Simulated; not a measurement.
**CaCo2As2 (I4/mmm): from the first guess to the electronic structure**

Task: find the zero-pressure cell of CaCo2As2 (I4/mmm) and describe its electrons.

Computed with an electronic-structure code (DFT PBE, scalar-relativistic, plane waves, PAW, unless a step's input says otherwise).

Spin polarisation is switched off on purpose; where the compound carries moments, volume, stiffness and gap are then not the real material's.

**What was measured.**

“Crystallographic, Electronic, Thermal and Magnetic Properties of Single-Crystal SrCo2As2”, 2013, arxiv:1306.5222 quotes, for a bulk crystal of CaCo2As2: lattice constant a 3.9831 ± 0.0002 Å; lattice constant c 10.2732 ± 0.0006 Å.

How close the calculation comes is told below.

## 1. The starting structure

It takes space group I4/mmm (No. 139, tetragonal). The conventional cell has a = 4.009 Å, b = 4.009 Å, c = 10.094 Å, α = 90.00°, β = 90.00°, γ = 90.00°. Ca (site symmetry 4/mmm) is surrounded by 8 As at 3.15 Å and 8 Co at 3.22 Å. Around Co (site symmetry -4m2) lie 4 As at 2.31 Å. As (site symmetry 4mm) is surrounded by 4 Co at 2.31 Å and 1 As at 2.76 Å and 4 Ca at 3.15 Å.

As a file:

```
CELL_PARAMETERS angstrom
-2.00436 2.00436 5.04701
2.00436 -2.00436 5.04701
2.00436 2.00436 -5.04701
ATOMIC_POSITIONS crystal
Ca 0.00000 0.00000 0.00000
Co 0.75000 0.25000 0.50000
Co 0.25000 0.75000 0.50000
As 0.36348 0.36348 0.00000
As 0.63652 0.63652 0.00000
```

## 2. Relaxing cell and atoms

input.yaml reads:

```yaml
crystal:
  lattice:
    - [-2.0043614094, 2.0043614094, 5.0470084001]
    - [2.0043614094, -2.0043614094, 5.0470084001]
    - [2.0043614094, 2.0043614094, -5.0470084001]
  atoms:
    - { symbol: Ca, position: [0.0, 0.0, 0.0] }
    - { symbol: Co, position: [0.75, 0.25, 0.5] }
    - { symbol: Co, position: [0.25, 0.75, 0.5] }
    - { symbol: As, position: [0.36348384, 0.36348384, 0.0] }
    - { symbol: As, position: [0.63651616, 0.63651616, 0.0] }
basis:
  ecutwfc: 420
  ecutrho_ratio: 4
kpoints:
  mp_grid: { grid: [14, 14, 14] }
hamiltonian:
  xc: pbe
scf:
  occupations: { method: gaussian, width: 0.05 }
output:
  forces: true
  stress: true
  eigenvalues: true
relax:
  f_tol: 0.01
  max_steps: 60
  cell: { stress_tol: 0.04 }
```

Started as:

```
$ dft run input.yaml --threads 1 --pin off --max-ram 2560MiB --backend cpu --events-out ev --progress --plain --runs-dir out
```

Log:

```text
Warning: RAYON_NUM_THREADS=1 ignored (pool sized by the plan → 1); use --threads N
basis.fft_grid_basis auto: the FFT boxes are laid along the combinations [[1, 0, 1], [0, 1, 1], [0, 0, 1]] of the cell's own vectors, 4.009, 4.009 and 5.789 Å long. The dense box has 27×27×40 points. Along the cell's own vectors, as sized, it would have 40×40×40, 2.19 times as many. Of the 16 symmetry operations that the crystal satisfies within crystal.symmetry.tolerance (time reversal apart; of a slab, those that keep its plane) the dense box along the cell's own vectors carries 16, and the one as laid loses 12 of those. basis.fft_grid_basis: typed keeps the cell's own vectors: state it where this run's energies or levels are differenced outside the engine with another run's, or held beside a run that keeps those vectors.
Engine: dft, aarch64-unknown-linux-gnu
Pseudopotentials: kind: paw
Pseudopotential: Ca, paw, valence charge 10, recommended cutoff 420 eV (normal), Ca.paw
Pseudopotential: Co, paw, valence charge 17, recommended cutoff 420 eV (normal), Co.paw
Pseudopotential: As, paw, valence charge 15, recommended cutoff 420 eV (normal), As.paw
Functional definition: PBE
  parameter kappa = 0.804
  parameter beta = 0.06672455060314922
  exchange = pbe_x(kappa = kappa, mu = beta*pi^2/3)
  correlation = pbe_c(beta = beta)
Crystal: 5 atoms, lattice volume = 81.105 Å³
Basis set: ecut = 420 eV, 1605 PW (Γ), FFT grids on a1+a3, a2+a3, a3, exchange–correlation on 54×54×80 points (8 copies of the dense FFT grid, shifted against one another)
Bands: 45, of which v1, the nominal top of the filled ones, is band 37 counted from 1 (36 counted from 0)
Symmetry: 16 space group operations
Space group: I4/mmm (ITA 139), of the structure as read, at distance tolerance 4.3e-5 Å
k-points: 244 of 2744
Non-local potential: Ca, projectors of the file, l = 0: 3, l = 1: 2, l = 2: 2
Non-local potential: Co, projectors of the file, l = 0: 3, l = 1: 2, l = 2: 3, l = 3: 1
Non-local potential: As, projectors of the file, l = 0: 2, l = 1: 2, l = 2: 3, l = 3: 1
PAW form: soft (Blöchl's): semilocal exchange-correlation on the pseudo side does not see the compensation charge
PAW one-centre angular grid: Ca, 110 points (default); XC on 64 Gauss nodes
PAW one-centre angular grid: Co, 590 points (default); XC on 64 Gauss nodes
PAW one-centre angular grid: As, 590 points (default); XC on 64 Gauss nodes
Initial density: superposition of atomic densities (neutral atoms: chi_scale 0, normalization atom), corrected by the library's trained network
Initial wavefunctions: pseudopotential atomic-orbital guess
Functional: x = pbe(κ = 0.804, μ = 0.2195149727645171), c = pbe(β = 0.06672455060314922)
SCF iter   1: F=—  HF=-21784.301059 eV  |F-HF|=—  |Δ(HF+E_count)|=         —  Δρ=7.10e-3  dr2=4.09e-2  ethr=1.77e-3  ⟨swp⟩=6.9  Hψ=43630  notcnv=0  defer=65
preconditioner: auto → Kerker (q_TF=auto, 2.687 Å⁻¹)  [metal: Δε(μ)=0.008 eV  Ē_g=9.760 eV  σ=0.050 eV  W_gap=0.09  n_scr=32 (ndim 8)  ℏωp=24.7 eV  f_vac=0.000  D(μ)=7.48/eV (n_scr^D=102)]
SCF iter   2: F=—  HF=-21784.300079 eV  |F-HF|=—  |Δ(HF+E_count)|=   9.80e-4  Δρ=1.30e-3  dr2=2.16e-3  ethr=5.53e-5  ⟨swp⟩=1.9  Hψ=13395  notcnv=0  defer=268
SCF iter   3: F=—  HF=-21784.299887 eV  |F-HF|=—  |Δ(HF+E_count)|=   1.92e-4  Δρ=7.77e-4  dr2=8.50e-4  ethr=2.92e-6  ⟨swp⟩=1.6  Hψ=11398  notcnv=0  defer=268
SCF iter   4: F=—  HF=-21784.299821 eV  |F-HF|=—  |Δ(HF+E_count)|=   6.65e-5  Δρ=1.49e-4  dr2=2.57e-5  ethr=1.15e-6  ⟨swp⟩=2.0  Hψ=12961  notcnv=0  defer=268
SCF iter   5: F=—  HF=-21784.299840 eV  |F-HF|=—  |Δ(HF+E_count)|=   1.92e-5  Δρ=9.00e-5  dr2=5.36e-6  ethr=3.47e-8  ⟨swp⟩=2.0  Hψ=17130  notcnv=0  defer=268
SCF iter   6: F=—  HF=-21784.299838 eV  |F-HF|=—  |Δ(HF+E_count)|=   2.46e-6  Δρ=4.04e-5  dr2=1.38e-6  ethr=7.24e-9  ⟨swp⟩=2.0  Hψ=14511  notcnv=0  defer=268
SCF iter   7: F=-21784.299838 eV  HF=-21784.299838 eV  |F-HF|=2.31e-9  |Δ(HF+E_count)|=   9.09e-8  Δρ=1.39e-5  dr2=9.17e-8  ethr=1.35e-10  ⟨swp⟩=7.5  Hψ=52135  notcnv=0
SCF 1 converged in 7 iterations: F = -21784.299838 eV  dr2 = 9.17e-8
relax step   1: F+E_penalty+E_count = -21784.29983762 eV  Δ(F+E_penalty+E_count) = +0.000e0 eV  max|allowed force component| = 3.339e-1 eV/Å  Δτ_max = 0.0000 Å  P = +1.917 GPa  Ω = 81.105 Å³  (7 SCF iters, dr2 threshold 1.00e-7 eV, accepted)
Crystal: 5 atoms, lattice volume = 82.004 Å³
Initial density: handed on by an earlier stage of this run
Initial wavefunctions: those handed on with the density
iter 1 solved again at ethr=2.41e-5 eV; its pass at ethr=3.10e-3 eV (dr2=1.78e-2 eV) is discarded
SCF iter   1: F=—  HF=-21784.322186 eV  |F-HF|=—  |Δ(HF+E_count)|=         —  Δρ=4.20e-3  dr2=1.73e-2  ethr=2.41e-5  ⟨swp⟩=1.3  Hψ=47887  notcnv=0
preconditioner: auto → Kerker (q_TF=auto, 2.682 Å⁻¹)  [metal: Δε(μ)=0.003 eV  Ē_g=9.686 eV  σ=0.050 eV  W_gap=0.03  n_scr=32 (ndim 8)  ℏωp=24.6 eV  f_vac=0.000  D(μ)=7.37/eV (n_scr^D=102)]
SCF iter   2: F=—  HF=-21784.320960 eV  |F-HF|=—  |Δ(HF+E_count)|=   1.23e-3  Δρ=1.92e-3  dr2=5.15e-3  ethr=2.34e-5  ⟨swp⟩=1.0  Hψ=10980  notcnv=0
SCF iter   3: F=—  HF=-21784.320220 eV  |F-HF|=—  |Δ(HF+E_count)|=   7.41e-4  Δρ=5.11e-4  dr2=4.67e-4  ethr=6.96e-6  ⟨swp⟩=1.2  Hψ=11043  notcnv=0
SCF iter   4: F=—  HF=-21784.320186 eV  |F-HF|=—  |Δ(HF+E_count)|=   3.35e-5  Δρ=2.01e-4  dr2=2.94e-5  ethr=6.31e-7  ⟨swp⟩=2.3  Hψ=17273  notcnv=0
SCF iter   5: F=—  HF=-21784.320181 eV  |F-HF|=—  |Δ(HF+E_count)|=   5.29e-6  Δρ=9.86e-5  dr2=7.99e-6  ethr=3.98e-8  ⟨swp⟩=2.0  Hψ=15875  notcnv=0
SCF iter   6: F=—  HF=-21784.320177 eV  |F-HF|=—  |Δ(HF+E_count)|=   3.70e-6  Δρ=3.80e-5  dr2=1.73e-6  ethr=1.08e-8  ⟨swp⟩=2.0  Hψ=17822  notcnv=0
SCF iter   7: F=-21784.320177 eV  HF=-21784.320177 eV  |F-HF|=7.78e-8  |Δ(HF+E_count)|=   5.70e-9  Δρ=1.39e-5  dr2=2.37e-7  ethr=6.76e-10  ⟨swp⟩=5.1  Hψ=44583  notcnv=0
SCF 2 converged in 7 iterations: F = -21784.320177 eV  dr2 = 2.37e-7
relax step   2: F+E_penalty+E_count = -21784.32017720 eV  Δ(F+E_penalty+E_count) = -2.034e-2 eV  max|allowed force component| = 1.474e-1 eV/Å  Δτ_max = 0.0101 Å  P = +0.573 GPa  Ω = 82.004 Å³  energy of the carried Pulay correction = -3.018e-4 eV  (7 SCF iters, dr2 threshold 5.00e-7 eV, accepted)
Crystal: 5 atoms, lattice volume = 82.094 Å³
Basis set: ecut = 420 eV, 1597 PW (Γ), FFT grids on a1+a3, a2+a3, a3, exchange–correlation on 54×54×80 points (8 copies of the dense FFT grid, shifted against one another)
iter 1 solved again at ethr=5.20e-5 eV; its pass at ethr=3.10e-3 eV (dr2=3.85e-2 eV) is discarded
SCF iter   1: F=—  HF=-21784.331421 eV  |F-HF|=—  |Δ(HF+E_count)|=         —  Δρ=6.81e-3  dr2=3.81e-2  ethr=5.20e-5  ⟨swp⟩=1.5  Hψ=48801  notcnv=0
preconditioner: auto → Kerker (q_TF=auto, 2.682 Å⁻¹)  [metal: Δε(μ)=0.004 eV  Ē_g=9.658 eV  σ=0.050 eV  W_gap=0.05  n_scr=32 (ndim 8)  ℏωp=24.6 eV  f_vac=0.000  D(μ)=7.27/eV (n_scr^D=102)]
SCF iter   2: F=—  HF=-21784.329064 eV  |F-HF|=—  |Δ(HF+E_count)|=   2.36e-3  Δρ=2.68e-3  dr2=8.53e-3  ethr=5.15e-5  ⟨swp⟩=1.3  Hψ=11059  notcnv=0
SCF iter   3: F=—  HF=-21784.328155 eV  |F-HF|=—  |Δ(HF+E_count)|=   9.09e-4  Δρ=6.22e-4  dr2=8.20e-4  ethr=1.15e-5  ⟨swp⟩=1.0  Hψ=10980  notcnv=0
SCF iter   4: F=—  HF=-21784.328078 eV  |F-HF|=—  |Δ(HF+E_count)|=   7.70e-5  Δρ=2.65e-4  dr2=5.46e-5  ethr=1.11e-6  ⟨swp⟩=2.3  Hψ=16819  notcnv=0
SCF iter   5: F=—  HF=-21784.328085 eV  |F-HF|=—  |Δ(HF+E_count)|=   7.42e-6  Δρ=1.21e-4  dr2=1.31e-5  ethr=7.38e-8  ⟨swp⟩=2.0  Hψ=16618  notcnv=0
SCF iter   6: F=—  HF=-21784.328076 eV  |F-HF|=—  |Δ(HF+E_count)|=   9.21e-6  Δρ=4.92e-5  dr2=2.93e-6  ethr=1.78e-8  ⟨swp⟩=2.0  Hψ=17814  notcnv=0
SCF iter   7: F=-21784.328076 eV  HF=-21784.328076 eV  |F-HF|=1.30e-7  |Δ(HF+E_count)|=   7.98e-8  Δρ=1.82e-5  dr2=3.13e-7  ethr=6.76e-10  ⟨swp⟩=3.1  Hψ=43446  notcnv=0
the search or the solves at the SCF's close seem to have found levels that the self-consistency loop had missed (the run counts 1). By its estimate they hold under 1e-12 electrons; where the run keeps them, the occupations were computed again with them
SCF 3 converged in 7 iterations: F = -21784.328076 eV  dr2 = 3.13e-7
relax step   3: F+E_penalty+E_count = -21784.32807595 eV  Δ(F+E_penalty+E_count) = -7.899e-3 eV  max|allowed force component| = 7.196e-2 eV/Å  Δτ_max = 0.0187 Å  P = +0.199 GPa  Ω = 82.094 Å³  energy of the carried Pulay correction = -3.318e-4 eV  (7 SCF iters, dr2 threshold 5.00e-7 eV, accepted)
[... from here on, the SCF cycles and remarks between the steps are left out ...]
relax step   4: F+E_penalty+E_count = -21784.33274598 eV  Δ(F+E_penalty+E_count) = -4.670e-3 eV  max|allowed force component| = 6.707e-2 eV/Å  Δτ_max = 0.0065 Å  P = -0.237 GPa  Ω = 82.846 Å³  energy of the carried Pulay correction = -5.816e-4 eV  (7 SCF iters, dr2 threshold 5.00e-7 eV, accepted)
relax step   5: F+E_penalty+E_count = -21784.34338987 eV  Δ(F+E_penalty+E_count) = -1.064e-2 eV  max|allowed force component| = 2.186e-2 eV/Å  Δτ_max = 0.0128 Å  P = -0.641 GPa  Ω = 84.168 Å³  energy of the carried Pulay correction = -1.015e-3 eV  (8 SCF iters, dr2 threshold 5.00e-7 eV, accepted)
relax step   6: F+E_penalty+E_count = -21784.34462358 eV  Δ(F+E_penalty+E_count) = -1.234e-3 eV  max|allowed force component| = 1.681e-2 eV/Å  Δτ_max = 0.0010 Å  P = +0.015 GPa  Ω = 83.683 Å³  energy of the carried Pulay correction = -8.566e-4 eV  (6 SCF iters, dr2 threshold 5.00e-7 eV, accepted)
relax step   7: F+E_penalty+E_count = -21784.34464400 eV  Δ(F+E_penalty+E_count) = -2.042e-5 eV  max|allowed force component| = 3.879e-3 eV/Å  Δτ_max = 0.0022 Å  P = +0.081 GPa  Ω = 83.525 Å³  energy of the carried Pulay correction = -8.050e-4 eV  (8 SCF iters, dr2 threshold 1.77e-8 eV, rejected (line search))
relax step   8: F+E_penalty+E_count = -21784.34470529 eV  Δ(F+E_penalty+E_count) = -8.171e-5 eV  max|allowed force component| = 7.321e-3 eV/Å  Δτ_max = 0.0021 Å  P = -0.016 GPa  Ω = 83.626 Å³  energy of the carried Pulay correction = -8.379e-4 eV  (10 SCF iters, accepted)
relax step   9: F+E_penalty+E_count = -21784.35393186 eV  Δ(F+E_penalty+E_count) = -9.227e-3 eV  max|allowed force component| = 9.789e-3 eV/Å  Δτ_max = 0.0000 Å  P = +0.240 GPa  Ω = 83.626 Å³  stress off target by 6.47e-1 GPa  SCF on the basis re-selected at this cell (its energy is not comparable with the rows above)  (10 SCF iters)
relax step  10: F+E_penalty+E_count = -21784.35736201 eV  Δ(F+E_penalty+E_count) = -3.430e-3 eV  max|allowed force component| = 2.093e-2 eV/Å  Δτ_max = 0.0036 Å  P = +0.065 GPa  Ω = 84.092 Å³  energy of the carried Pulay correction = -1.690e-4 eV  (7 SCF iters, dr2 threshold 5.00e-7 eV, accepted)
relax step  11: F+E_penalty+E_count = -21784.35759381 eV  Δ(F+E_penalty+E_count) = -2.318e-4 eV  max|allowed force component| = 6.343e-3 eV/Å  Δτ_max = 0.0040 Å  P = +0.007 GPa  Ω = 84.346 Å³  energy of the carried Pulay correction = -2.658e-4 eV  (7 SCF iters, dr2 threshold 7.62e-8 eV, accepted)
iter 1 solved again at ethr=4.60e-6 eV; its pass at ethr=3.10e-3 eV (dr2=3.40e-3 eV) is discarded
SCF iter   1: F=—  HF=-21784.357580 eV  |F-HF|=—  |Δ(HF+E_count)|=         —  Δρ=2.68e-4  dr2=1.77e-6  ethr=4.60e-6  ⟨swp⟩=2.2  Hψ=65671  notcnv=0
eigensolver tolerance schedule: the retry pair's looser diagonalisation over-reported the residual by 1916.89 of it (diagonalisation noise at an unbounded share of the residual, at the tolerance the schedule requests for it); recorded, not acted on — ethr = c·dr2/N_el stays at c = 1.0e-1
preconditioner: auto → Kerker (q_TF=auto, 2.669 Å⁻¹)  [metal: Δε(μ)=0.001 eV  Ē_g=9.569 eV  σ=0.050 eV  W_gap=0.01  n_scr=32 (ndim 8)  ℏωp=24.3 eV  f_vac=0.000  D(μ)=5.18/eV (n_scr^D=54)]
SCF iter   2: F=—  HF=-21784.357887 eV  |F-HF|=—  |Δ(HF+E_count)|=   3.07e-4  Δρ=1.40e-4  dr2=9.08e-7  ethr=2.40e-9  ⟨swp⟩=3.0  Hψ=23136  notcnv=0
SCF iter   3: F=—  HF=-21784.357988 eV  |F-HF|=—  |Δ(HF+E_count)|=   1.01e-4  Δρ=1.99e-5  dr2=3.03e-8  ethr=1.23e-9  ⟨swp⟩=2.2  Hψ=15871  notcnv=0
SCF iter   4: F=—  HF=-21784.357990 eV  |F-HF|=—  |Δ(HF+E_count)|=   1.87e-6  Δρ=3.72e-6  dr2=5.93e-9  ethr=4.09e-11  ⟨swp⟩=2.9  Hψ=20163  notcnv=0
SCF iter   5: F=—  HF=-21784.357990 eV  |F-HF|=—  |Δ(HF+E_count)|=   2.10e-9  Δρ=1.42e-6  dr2=1.15e-9  ethr=8.01e-12  ⟨swp⟩=2.0  Hψ=19895  notcnv=0
SCF iter   6: F=—  HF=-21784.357990 eV  |F-HF|=—  |Δ(HF+E_count)|=   5.46e-9  Δρ=3.94e-7  dr2=2.55e-10  ethr=1.55e-12  ⟨swp⟩=2.0  Hψ=16592  notcnv=0
SCF iter   7: F=—  HF=-21784.357990 eV  |F-HF|=—  |Δ(HF+E_count)|=  1.06e-10  Δρ=4.41e-7  dr2=2.10e-10  ethr=1.00e-12  ⟨swp⟩=2.0  Hψ=13420  notcnv=0
SCF iter   8: F=—  HF=-21784.357990 eV  |F-HF|=—  |Δ(HF+E_count)|=  6.18e-11  Δρ=3.51e-7  dr2=7.32e-11  ethr=1.00e-12  ⟨swp⟩=1.0  Hψ=10980  notcnv=0
SCF iter   9: F=-21784.357990 eV  HF=-21784.357990 eV  |F-HF|=0.00e0  |Δ(HF+E_count)|=  3.64e-12  Δρ=1.07e-7  dr2=4.97e-12  ethr=1.00e-12  ⟨swp⟩=4.0  Hψ=37754  notcnv=0
SCF 12 converged in 9 iterations: F = -21784.357990 eV  dr2 = 4.97e-12
relax step  12: F+E_penalty+E_count = -21784.35798981 eV  Δ(F+E_penalty+E_count) = -3.960e-4 eV  max|allowed force component| = 6.108e-3 eV/Å  Δτ_max = 0.0000 Å  P = +0.010 GPa  Ω = 84.346 Å³  stress off target by 1.16e-2 GPa  SCF on the basis re-selected at this cell (its energy is not comparable with the rows above)  (9 SCF iters)
basis re-selected at this cell: Δ(F+E_penalty+E_count) = -3.960e-4 eV, ΔP = +0.003 GPa vs the last step (what re-selecting the basis moved, of the pressure what is left beyond the Pulay correction that the steps carried, after the strain that the cell walked since its last selection, with what the two solves' SCF thresholds leave and, on support functions, any second-order correction that the steps lacked; it is no measure of the basis error at this ecutwfc). This SCF's stress stands 1.16e-2 GPa from its target on what of the cell is left free (relax.cell.stress_tol is 4.00e-2 GPa) and its largest allowed force component is 6.11e-3 eV/Å (relax.f_tol is 1.00e-2 eV/Å): within both
SCF converged after 9 iterations
Free energy (F): -21784.357990 eV
Harris-Foulkes:  -21784.357990 eV  (|F-HF|=0.00e0)
Internal energy: -21784.351519 eV  (E = F + TS)
E sigma→0 (E₀):  -21784.354755 eV
Entropy (-TS):   -0.006471 eV (-1.294 meV/atom)
Fermi energy:    13.295469 eV
--- Per-component energies (eV) ---
  E_band       = -1144.229062
  E_kinetic    = 1398.230160
  E_local      = -12342.198296  (includes V_loc(G=0)·N_el)
  E_nonlocal   = -358.941364
  E_hartree    = 5746.592629
  E_xc         = -615.543501
  E_vxc        = -742.836487  (∫ρ·V_xc dr)
  E_paw        = -7566.914322  (= ΣΔE_a)
  E_vpaw       = -591.668803  (= ΣTr[D̂ρ^β])
  E_aug_tail   = 0.000205  (compensation charges beyond the density's cutoff)
  E_ewald      = -8045.577031
  E_smearing   = -0.006471  (= −TS)
  E_closure    = 0.000000  (closes the sum)
  Σ components = -21784.357990   (vs F -21784.357990, Δ=0.00e0)
--- Forces (eV/Å), atoms counted from 1 ---
  atom   1  Ca     0.00000000     0.00000000    -0.00000000
  atom   2  Co     0.00000000     0.00000000     0.00000000
  atom   3  Co     0.00000000     0.00000000     0.00000000
  atom   4  As     0.00000000     0.00000000     0.00610775
  atom   5  As     0.00000000     0.00000000    -0.00610775
  max |Σ_I F_I| component: 1.73e-18 eV/Å
--- Stress (GPa, compression-positive) ---
        0.011598       0.000000       0.000000
        0.000000       0.011598       0.000000
        0.000000       0.000000       0.006653
  P = ⅓ Tr σ = 0.0099 GPa (0.099 kbar)
--- Band table (eV; the first three rows and the last of 244) ---
  k-point 0: bands = ["-81.6132", "-81.6017", "-44.9981", "-44.9981", "-44.9363", "-44.9363", "-44.8575", "-44.8440", "-28.0104", "-22.5383", "-22.5383", "-22.5360", "-22.5355", "-22.5355", "-22.5236", "-22.5165", "-22.5147", "-22.5050", "-22.5032", "-9.0254", "-9.0254", "-9.0231", "0.1084", "2.2748", "7.0555", "9.3502", "9.4644", "9.4644", "10.3968", "10.4030", "10.4030", "11.8431", "11.9088", "12.4762", "12.6135", "12.6135", "13.0976", "13.9872", "15.0049", "15.0049", "15.7735", "16.7720", "17.0900", "17.4726", "17.5817"]
  k-point 1: bands = ["-81.6129", "-81.6020", "-44.9985", "-44.9948", "-44.9397", "-44.9360", "-44.8572", "-44.8444", "-28.0098", "-22.5385", "-22.5383", "-22.5359", "-22.5357", "-22.5355", "-22.5235", "-22.5163", "-22.5146", "-22.5050", "-22.5032", "-9.0314", "-9.0297", "-9.0214", "0.1828", "2.2794", "7.1399", "9.3058", "9.3831", "9.4668", "10.1761", "10.4079", "10.4446", "11.8495", "11.9047", "12.4235", "12.4893", "12.5233", "13.1955", "13.7179", "14.5037", "15.3792", "16.1917", "16.5474", "17.2805", "17.4149", "17.6295"]
  k-point 2: bands = ["-81.6121", "-81.6028", "-44.9996", "-44.9854", "-44.9494", "-44.9352", "-44.8562", "-44.8453", "-28.0080", "-22.5390", "-22.5384", "-22.5360", "-22.5357", "-22.5355", "-22.5233", "-22.5157", "-22.5144", "-22.5050", "-22.5035", "-9.0473", "-9.0420", "-9.0167", "0.3947", "2.2946", "7.3653", "8.9343", "9.4713", "9.4789", "9.6242", "10.4145", "10.5552", "11.8406", "11.8810", "12.2819", "12.2876", "12.2983", "13.3178", "13.3218", "13.9349", "16.0392", "16.1656", "16.4300", "17.2670", "17.4610", "17.7383"]
  k-point 243: bands = ["-81.6132", "-81.6017", "-44.9981", "-44.9981", "-44.9363", "-44.9363", "-44.8575", "-44.8440", "-28.0104", "-22.5394", "-22.5394", "-22.5364", "-22.5345", "-22.5345", "-22.5232", "-22.5169", "-22.5143", "-22.5046", "-22.5035", "-9.0277", "-9.0253", "-9.0253", "0.7165", "1.2847", "7.9874", "9.3612", "9.5126", "9.5126", "10.2614", "10.2614", "10.4013", "11.6216", "12.4796", "12.5152", "12.6864", "12.6864", "13.0976", "13.3470", "14.5754", "15.3847", "15.3847", "16.1198", "17.0557", "18.0847", "18.1518"]
--- Relaxed structure (10 steps of the walk, 9 accepted, 2 SCFs on fresh bases) ---
  F+E_penalty+E_count = -21784.35798981 eV   max|allowed force component| = 6.108e-3 eV/Å   (the final SCF, on the basis selected at the relaxed cell)
  cell:  # Å, volume = 84.3459 Å³
    - [-1.9292257580593462, 1.9292257580593462, 5.665493199648009]
    - [1.9292257580593462, -1.9292257580593462, 5.665493199648009]
    - [1.9292257580593462, 1.9292257580593462, -5.665493199648009]
  atoms:
    - { symbol: Ca, position: [3.179347225272605e-19, 3.179347225272602e-19, -2.972690322965071e-34] }
    - { symbol: Co, position: [0.7500000000000001, 0.24999999999999994, 0.5000000000000001] }
    - { symbol: Co, position: [0.24999999999999994, 0.7500000000000001, 0.5000000000000001] }
    - { symbol: As, position: [0.3639891586870868, 0.3639891586870868, -9.91151393633484e-35] }
    - { symbol: As, position: [0.636010841312913, 0.636010841312913, -3.995055020726118e-35] }
```

It took 9.4 min on 1 thread of Arm Neoverse V2, shared host; peak memory 0.86 GiB.

How the relaxation went:

| step | energy from step 1 (meV/atom) | largest force component (eV/Å) | pressure (GPa) | volume (Å³/atom) |
| --- | --- | --- | --- | --- |
| 1 | 0.0 | 0.334 | 1.92 | 16.221 |
| 2 | -4.1 | 0.147 | 0.57 | 16.401 |
| 3 | -5.6 | 0.072 | 0.20 | 16.419 |
| 4 | -6.6 | 0.067 | -0.24 | 16.569 |
| 5 | -8.7 | 0.022 | -0.64 | 16.834 |
| 6 | -9.0 | 0.017 | 0.02 | 16.737 |
| 7 | -9.0 | 0.004 | 0.08 | 16.705 |
| 8 | -9.0 | 0.007 | -0.02 | 16.725 |
| 9 | -10.8 | 0.010 | 0.24 | 16.725 |
| 10 | -11.5 | 0.021 | 0.06 | 16.818 |
| 11 | -11.6 | 0.006 | 0.01 | 16.869 |
| 12 | -11.6 | 0.006 | 0.01 | 16.869 |

Step 1 is the start. Step 7 was tried and not accepted. Step 9 repeats a cell on a basis chosen anew, so the energy can jump there without a move. Step 12 repeats the geometry before it on a plane-wave basis chosen anew for the final cell, which shifts the energy by -0.1 meV/atom.

Read off: volume 16.869 Å³/atom, pressure 0.01 GPa, a metal on this mesh.

## 3. The cell, before and after

How the cell compares, before and after:

| cell as typed | before | after | change |
| --- | --- | --- | --- |
| a (Å) | 5.789 | 6.288 | +8.6 % |
| b (Å) | 5.789 | 6.288 | +8.6 % |
| c (Å) | 5.789 | 6.288 | +8.6 % |
| α (°) | 139.48 | 144.27 | +4.78° |
| β (°) | 139.48 | 144.27 | +4.78° |
| γ (°) | 58.64 | 51.43 | -7.21° |
| volume (Å³/atom) | 16.221 | 16.869 | +4.0 % |
| shortest distance (Å) | 2.309 | 2.322 | +0.6 % |
| space group | I4/mmm | I4/mmm | same |

[end of part 1 of 2]
